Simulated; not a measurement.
# C3H6BN: one molecule under many settings, part 2 of 2

Gaussian basis; the settings change from run to run.

**7. BLYP/def2-mTZVP**

Options: unrestricted orbitals, a point charge of 0.50 e beside it, D3(BJ) with three-body dispersion, the search for lower states set to off.

The input, in.yaml:

```yaml
crystal:
  periodic: [false, false, false]
  atoms:
    - {symbol: B, position_ang: [-0.068162, 1.134506, 1.264985]}
    - {symbol: C, position_ang: [-0.555908, -0.299167, 0.707705]}
    - {symbol: C, position_ang: [-0.037779, 0.883123, -0.328683]}
    - {symbol: C, position_ang: [0.273250, -0.468454, -0.392966]}
    - {symbol: N, position_ang: [0.677712, -1.393222, -1.245715]}
    - {symbol: H, position_ang: [-0.929216, 1.871285, 1.674833]}
    - {symbol: H, position_ang: [1.003379, 1.142583, 1.809917]}
    - {symbol: H, position_ang: [-1.514245, -0.809654, 0.779994]}
    - {symbol: H, position_ang: [-0.551785, 1.386530, -1.145148]}
    - {symbol: H, position_ang: [1.153773, -1.136709, -2.091760]}
    - {symbol: H, position_ang: [0.614283, -2.367821, -1.012562]}
basis:
  gaussian: {orbitals: def2-mTZVP, point_charges: [{charge: 0.50, position_ang: [3.681, -0.441, 0.276]}]}
magnetization: {spin_polarized: true, initial_magnetization: 0}
hamiltonian: {xc: {name: BLYP}, dispersion: d3bjatm}
scf: {lower_state_search: off}
```

Command:

```console
$ dft run in.yaml --threads 2 --pin off --events-out ev --progress --plain --max-ram 4352MiB
```

Output (excerpt; [...] marks lines left out):

```text
Functional definition: BLYP
  name "BLYP"
  cite "Becke, Phys. Rev. A 38, 3098 (1988) doi:10.1103/PhysRevA.38.3098"
  cite "Lee, Yang & Parr, Phys. Rev. B 37, 785 (1988) doi:10.1103/PhysRevB.37.785"
[...]
1128 factors; their error is unknown
[...]
mean field -5371.64915647 eV, -197.4044654655 hartree, gradient 2.6e-6 eV, S^2 0.000000; 0 other end points of the search recorded, 0 dependent functions left out
reference -5371.64953263 eV, -197.4044792892 hartree; 18, 18 occupied and 95, 95 virtual orbitals, 1128 factors
Total energy: -5372.07515030 eV, -197.4201204500 hartree
Checks for a lower state left out: stability, starts, cluster_reference, orbital_swaps, neighbouring_geometries, increment
```

Wall time 0.85 s (2 threads of Intel Xeon 6975P-C, shared host).

⟨S²⟩ 0.000.

**8. revPBE0/aug-cc-pVTZ**

Set apart from the defaults: atoms shaken by 0.15 Å, density fitting with def2-universal-jkfit, D3(BJ) with three-body dispersion.

The input, in.yaml:

```yaml
crystal:
  periodic: [false, false, false]
  atoms:
    - {symbol: B, position_ang: [0.164472, 1.444539, 1.434456]}
    - {symbol: C, position_ang: [-0.628081, -0.392741, 0.716513]}
    - {symbol: C, position_ang: [-0.098524, 0.612036, -0.372307]}
    - {symbol: C, position_ang: [0.323696, -0.615170, -0.162408]}
    - {symbol: N, position_ang: [0.722383, -1.445481, -1.238058]}
    - {symbol: H, position_ang: [-1.239186, 1.963444, 1.808019]}
    - {symbol: H, position_ang: [0.853657, 1.083088, 1.607808]}
    - {symbol: H, position_ang: [-1.514951, -0.627916, 0.844243]}
    - {symbol: H, position_ang: [-0.371712, 1.322921, -1.094428]}
    - {symbol: H, position_ang: [1.229408, -1.230957, -2.197108]}
    - {symbol: H, position_ang: [0.609747, -2.360277, -1.011245]}
basis:
  gaussian: {orbitals: aug-cc-pVTZ, fitting: {mean_field: def2-universal-jkfit}}
hamiltonian: {xc: {name: revPBE0}, dispersion: d3bjatm}
output: {forces: true}
```

Same command.

Output (excerpt; [...] marks lines left out):

```text
Functional definition: revPBE0
  name "revPBE0"
  cite "Zhang & Yang, Phys. Rev. Lett. 80, 890 (1998) doi:10.1103/PhysRevLett.80.890"
  cite "Adamo & Barone, J. Chem. Phys. 110, 6158 (1999) doi:10.1063/1.478522"
  cite "Perdew, Burke & Ernzerhof, Phys. Rev. Lett. 77, 3865 (1996) doi:10.1103/PhysRevLett.77.3865"
[...]
485 factors; integrals over basis functions are off by at most 1.2e0 eV
[...]
mean field -5362.83124516 eV, -197.0804132020 hartree, gradient 4.2e-5 eV, S^2 0.000000; 0 other end points of the search recorded, 0 dependent functions left out
[...]
reference -5362.83131487 eV, -197.0804157638 hartree; 18, 18 occupied and 350, 350 virtual orbitals, 485 factors
Total energy: -5363.35336458 eV, -197.0996007370 hartree
Atom 0 at     0.164472     1.444539     1.434456 Å, force   -29.954741    10.177435    -9.379240 eV/Å
Atom 1 at    -0.628081    -0.392741     0.716513 Å, force     6.156442     4.285776     1.866952 eV/Å
Atom 2 at    -0.098524     0.612036    -0.372307 Å, force     1.110087     5.729427     4.382977 eV/Å
Atom 3 at     0.323696    -0.615170    -0.162408 Å, force     2.803144    -3.164956    -7.489321 eV/Å
Atom 4 at     0.722383    -1.445481    -1.238058 Å, force     1.084837     2.390202    -0.102599 eV/Å
Atom 5 at    -1.239186     1.963444     1.808019 Å, force     3.834809    -0.744681    -0.559522 eV/Å
Atom 6 at     0.853657     1.083088     1.607808 Å, force    25.288666   -12.081779     7.555055 eV/Å
Atom 7 at    -1.514951    -0.627916     0.844243 Å, force    -8.027496    -3.137637     1.392134 eV/Å
Atom 8 at    -0.371712     1.322921    -1.094428 Å, force    -0.761318    -0.159962    -1.272388 eV/Å
Atom 9 at     1.229408    -1.230957    -2.197108 Å, force    -1.525505     0.026684     3.518480 eV/Å
Atom 10 at     0.609747    -2.360277    -1.011245 Å, force    -0.008925    -3.320508     0.087471 eV/Å
Dipole moment:     0.120034    -0.611009    -0.714226 e Å
```

Run time: 4.2 s. Hardware: 2 threads of Intel Xeon 6975P-C, shared host; peak memory 0.68 GiB.

Largest force 32.998 eV/Å, dipole 4.55 D.

**9. revPBE0/aug-pcseg-2**

Set apart from the defaults: charge +1, multiplicity 2, density fitting with cc-pVTZ-jkfit, a grid of angular degree 11, finite nuclei.

The input, in.yaml:

```yaml
crystal:
  periodic: [false, false, false]
  atoms:
    - {symbol: B, position_ang: [-0.068162, 1.134506, 1.264985]}
    - {symbol: C, position_ang: [-0.555908, -0.299167, 0.707705]}
    - {symbol: C, position_ang: [-0.037779, 0.883123, -0.328683]}
    - {symbol: C, position_ang: [0.273250, -0.468454, -0.392966]}
    - {symbol: N, position_ang: [0.677712, -1.393222, -1.245715]}
    - {symbol: H, position_ang: [-0.929216, 1.871285, 1.674833]}
    - {symbol: H, position_ang: [1.003379, 1.142583, 1.809917]}
    - {symbol: H, position_ang: [-1.514245, -0.809654, 0.779994]}
    - {symbol: H, position_ang: [-0.551785, 1.386530, -1.145148]}
    - {symbol: H, position_ang: [1.153773, -1.136709, -2.091760]}
    - {symbol: H, position_ang: [0.614283, -2.367821, -1.012562]}
basis:
  gaussian: {orbitals: aug-pcseg-2, fitting: {mean_field: cc-pVTZ-jkfit}, final_grid: {core_spheres: 5, valence_spheres: 4, degree: 11}, nuclear_model: gaussian}
total_charge: 1
magnetization: {spin_polarized: true, initial_magnetization: 1}
hamiltonian: {xc: {name: revPBE0}}
```

The command is unchanged.

Output (excerpt; [...] marks lines left out):

```text
Functional definition: revPBE0
  name "revPBE0"
  cite "Zhang & Yang, Phys. Rev. Lett. 80, 890 (1998) doi:10.1103/PhysRevLett.80.890"
  cite "Adamo & Barone, J. Chem. Phys. 110, 6158 (1999) doi:10.1063/1.478522"
  cite "Perdew, Burke & Ernzerhof, Phys. Rev. Lett. 77, 3865 (1996) doi:10.1103/PhysRevLett.77.3865"
[...]
575 factors; integrals over basis functions are off by at most 7.8e-1 eV
[...]
mean field -5363.41379902 eV, -197.1018216614 hartree, gradient 1.7e-5 eV, S^2 0.760148; 2 other end points of the search recorded, 0 dependent functions left out
reference -5363.41383976 eV, -197.1018231585 hartree; 18, 17 occupied and 350, 351 virtual orbitals, 575 factors
Total energy: -5363.41383976 eV, -197.1018231585 hartree
```

Wall time 15 s (2 threads of Intel Xeon 6975P-C, shared host); peak memory 0.76 GiB.

⟨S²⟩ 0.760.

**10. PBE0/x2c-TZVPPall**

Options: D3(BJ) with three-body dispersion, the search for lower states set to full.

Edit in.yaml of step 9 so:

```diff
@@ -15,5 +15,5 @@
 basis:
-  gaussian: {orbitals: aug-pcseg-2, fitting: {mean_field: cc-pVTZ-jkfit}, final_grid: {core_spheres: 5, valence_spheres: 4, degree: 11}, nuclear_model: gaussian}
-total_charge: 1
-magnetization: {spin_polarized: true, initial_magnetization: 1}
-hamiltonian: {xc: {name: revPBE0}}
+  gaussian: {orbitals: x2c-TZVPPall}
+hamiltonian: {xc: {name: PBE0}, dispersion: d3bjatm}
+scf: {lower_state_search: full}
+output: {forces: true}
```

Same command.

Output (excerpt; [...] marks lines left out):

```text
Functional definition: PBE0
  name "PBE0"
  cite "Adamo & Barone, J. Chem. Phys. 110, 6158 (1999) doi:10.1063/1.478522"
  cite "Perdew, Burke & Ernzerhof, Phys. Rev. Lett. 77, 3865 (1996) doi:10.1103/PhysRevLett.77.3865"
  parent pbe
[...]
1219 factors; their error is unknown
[...]
mean field -5370.30140694 eV, -197.3549365839 hartree, gradient 3.3e-5 eV, S^2 0.000000; 0 other end points of the search recorded, 0 dependent functions left out
[...]
reference -5370.30144052 eV, -197.3549378181 hartree; 18, 18 occupied and 221, 221 virtual orbitals, 1219 factors
Total energy: -5370.47324598 eV, -197.3612515521 hartree
Relativity: scalar
Atom 0 at    -0.068162     1.134506     1.264985 Å, force     0.005723     0.010635     0.014410 eV/Å
Atom 1 at    -0.555908    -0.299167     0.707705 Å, force    -0.018171    -0.014651     0.002020 eV/Å
Atom 2 at    -0.037779     0.883123    -0.328683 Å, force    -0.007029     0.010025    -0.019813 eV/Å
Atom 3 at     0.273250    -0.468454    -0.392966 Å, force    -0.011263     0.005927     0.001078 eV/Å
Atom 4 at     0.677712    -1.393222    -1.245715 Å, force     0.008862    -0.020588    -0.018993 eV/Å
Atom 5 at    -0.929216     1.871285     1.674833 Å, force     0.014917    -0.014321    -0.008436 eV/Å
Atom 6 at     1.003379     1.142583     1.809917 Å, force    -0.021952    -0.001885    -0.013133 eV/Å
Atom 7 at    -1.514245    -0.809654     0.779994 Å, force     0.026937     0.012307    -0.004280 eV/Å
Atom 8 at    -0.551785     1.386530    -1.145148 Å, force     0.014504    -0.016151     0.020709 eV/Å
Atom 9 at     1.153773    -1.136709    -2.091760 Å, force    -0.017490    -0.011331     0.035724 eV/Å
Atom 10 at     0.614283    -2.367821    -1.012562 Å, force     0.004962     0.040033    -0.009287 eV/Å
Dipole moment:     0.056014    -0.913460    -1.014051 e Å
```

It took 3.4 s on 2 threads of Intel Xeon 6975P-C, shared host; peak memory 0.6 GiB.

Largest force 0.041 eV/Å, dipole 6.56 D.

**11. All runs side by side**

```
              level  charge  multiplicity               geometry  functions  energy (eV)    time
 PBE0-DH/cc-pVTZ-DK       0             3                 scaled        234    -5363.160    24 s
     SPW92/def2-SVP       0             3                relaxed        100    -5314.516     2 s
    RPA/aug-pcseg-2       0             1                relaxed        368    -5364.469    17 s
    wB97X/6-31++G**       1             2                relaxed        131    -5362.319    18 s
 PBE0-DH/def2-mTZVP       1             2                relaxed        113    -5359.951     9 s
    BLYP/def2-mTZVP       0             1  relaxed, point charge        113    -5372.075  0.85 s
revPBE0/aug-cc-pVTZ       0             1                 shaken        368    -5363.353   4.2 s
revPBE0/aug-pcseg-2       1             2                relaxed        368    -5363.414    15 s
  PBE0/x2c-TZVPPall       0             1                relaxed        239    -5370.473   3.4 s
```

**12. Summary of results**

This closing draws on all 2 parts.

```
                                         quantity                     value
                                             runs                         9
                                         quickest   BLYP/def2-mTZVP, 0.85 s
                                          slowest  PBE0-DH/cc-pVTZ-DK, 24 s
spread of total energies, same state and geometry                    6.0 eV
```

**Reading.** Run time spans a factor of 28, from BLYP/def2-mTZVP to PBE0-DH/cc-pVTZ-DK. The jobs differ in tasks and options as well as level. At the PBE0-D4/def2-TZVP geometry and in the same state, runs without warnings or point charges leave forces up to 0.04 eV/Å (PBE0/x2c-TZVPPall), against 33.0 eV/Å where the atoms were moved.
